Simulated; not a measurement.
# NiP3: one candidate structure

Where does NiP3 go from the start given, structure listed in a database for this formula (Im-3, No. 204)?

Method: DFT PBE, scalar-relativistic, plane waves, PAW.

**1. The structure to begin with**

The structure is cubic, space group Im-3 (No. 204). Conventional cell: a = 7.789 Å, b = 7.789 Å, c = 7.789 Å, α = 90.00°, β = 90.00°, γ = 90.00°. Around Ni (site symmetry -3) lie 6 P at 2.28 Å. P (site symmetry m) is surrounded by 2 P at 2.22 to 2.24 Å and 2 Ni at 2.28 Å.

Coordinates:

```
Ni P
1.0
    -3.89428    3.89428    3.89428
     3.89428   -3.89428    3.89428
     3.89428    3.89428   -3.89428
Ni P
4 12
Direct
  0.50000 0.00000 0.00000
  0.50000 0.50000 0.50000
  0.00000 0.50000 0.00000
  0.00000 0.00000 0.50000
  0.14220 0.78597 0.64377
  0.14220 0.49843 0.35623
  0.85780 0.50157 0.64377
  0.35623 0.14220 0.49843
  0.85780 0.21403 0.35623
  0.64377 0.14220 0.78597
  0.50157 0.64377 0.85780
  0.64377 0.85780 0.50157
  0.49843 0.35623 0.14220
  0.35623 0.85780 0.21403
  0.21403 0.35623 0.85780
  0.78597 0.64377 0.14220
```

**2. A first look at the start**

Contents of input.yaml:

```yaml
crystal:
  lattice:
    - [-3.8942848763, 3.8942848763, 3.8942848763]
    - [3.8942848763, -3.8942848763, 3.8942848763]
    - [3.8942848763, 3.8942848763, -3.8942848763]
  atoms:
    - { symbol: Ni, position: [0.5, 0.0, 0.0], spin: 2.0 }
    - { symbol: Ni, position: [0.5, 0.5, 0.5], spin: 2.0 }
    - { symbol: Ni, position: [0.0, 0.5, 0.0], spin: 2.0 }
    - { symbol: Ni, position: [0.0, 0.0, 0.5], spin: 2.0 }
    - { symbol: P, position: [0.14219963, 0.78597245, 0.64377281] }
    - { symbol: P, position: [0.14219963, 0.49842682, 0.35622719] }
    - { symbol: P, position: [0.85780037, 0.50157318, 0.64377281] }
    - { symbol: P, position: [0.35622719, 0.14219963, 0.49842682] }
    - { symbol: P, position: [0.85780037, 0.21402755, 0.35622719] }
    - { symbol: P, position: [0.64377281, 0.14219963, 0.78597245] }
    - { symbol: P, position: [0.50157318, 0.64377281, 0.85780037] }
    - { symbol: P, position: [0.64377281, 0.85780036, 0.50157318] }
    - { symbol: P, position: [0.49842682, 0.35622719, 0.14219963] }
    - { symbol: P, position: [0.35622719, 0.85780036, 0.21402755] }
    - { symbol: P, position: [0.21402755, 0.35622719, 0.85780037] }
    - { symbol: P, position: [0.78597245, 0.64377281, 0.14219963] }
basis:
  ecutwfc: 420
kpoints:
  mp_grid: { grid: [4, 4, 4] }
hamiltonian:
  xc: pbe
scf:
  occupations: { method: gaussian, width: 0.1 }
  lower_state_search: "off"
output:
  forces: true
  stress: true
  eigenvalues: true
  populations: true
magnetization:
  spin_polarized: true
```

Run with:

```sh
> dft run input.yaml --threads 1 --pin off --max-ram 2560MiB --backend cpu --events-out ev --progress --plain --runs-dir out
```

The program printed, shortened:

```text
[...]
SCF converged after 15 iterations
Magnetization: -0.0000 μB (66.0000 up, 66.0000 down)
Absolute magnetization: 0.0000 μB (∫|ρ↑−ρ↓|, with the PAW one-centre terms)
Spin contamination: 0.0000 ħ² per cell (⟨S²⟩ above its minimum at these occupations)
[...]
Free energy (F): -32432.360593 eV
[...]
E sigma→0 (E₀):  -32432.344423 eV
Entropy (-TS):   -0.032341 eV (-2.021 meV/atom)
Fermi energy:    11.341588 eV
[...]
--- Forces (eV/Å), atoms counted from 1 ---
  atom   1  Ni     0.00000000    -0.00000000    -0.00000000
  atom   2  Ni    -0.00000000    -0.00000000     0.00000000
  atom   3  Ni    -0.00000000    -0.00000000     0.00000000
[...]
        0.000000       0.000000       2.538150
  P = ⅓ Tr σ = 2.5381 GPa (25.381 kbar)
--- Band table (eV; the first three rows and the last of 16) ---
[...]
--- Löwdin populations: 16 sites ---
  site symbol       q [e]    m [muB]
     0     Ni     17.4663    -0.0000
     1     Ni     17.4663    -0.0000
     2     Ni     17.4663    -0.0000
     3     Ni     17.4663    -0.0000
     4      P      5.0258    -0.0000
     5      P      5.0258    -0.0000
     6      P      5.0258    -0.0000
     7      P      5.0258    -0.0000
     8      P      5.0258    -0.0000
     9      P      5.0258    -0.0000
    10      P      5.0258    -0.0000
    11      P      5.0258    -0.0000
    12      P      5.0258    -0.0000
    13      P      5.0258    -0.0000
    14      P      5.0258    -0.0000
    15      P      5.0258    -0.0000
  spilling = 0.013827 (of n_electrons = 132.000000)
```

Run time: 48 s. Hardware: 1 thread of Arm Neoverse V2, shared host; peak memory 0.7 GiB.

Per atom:

```csv
atom,Löwdin electrons
Ni1,17.47
Ni2,17.47
Ni3,17.47
Ni4,17.47
P5,5.03
P6,5.03
P7,5.03
P8,5.03
P9,5.03
P10,5.03
P11,5.03
P12,5.03
P13,5.03
P14,5.03
P15,5.03
P16,5.03
```

The Löwdin counts miss 1.83 of the 132 electrons, which the atomic orbitals do not span, so they are no charges.

From the probe: pressure 2.5 GPa, largest force 0.23 eV/Å, gap on this mesh none (metal). The gap decides the next run's mesh: 8×8×8 points.

(Continued in part 2 of 3.)
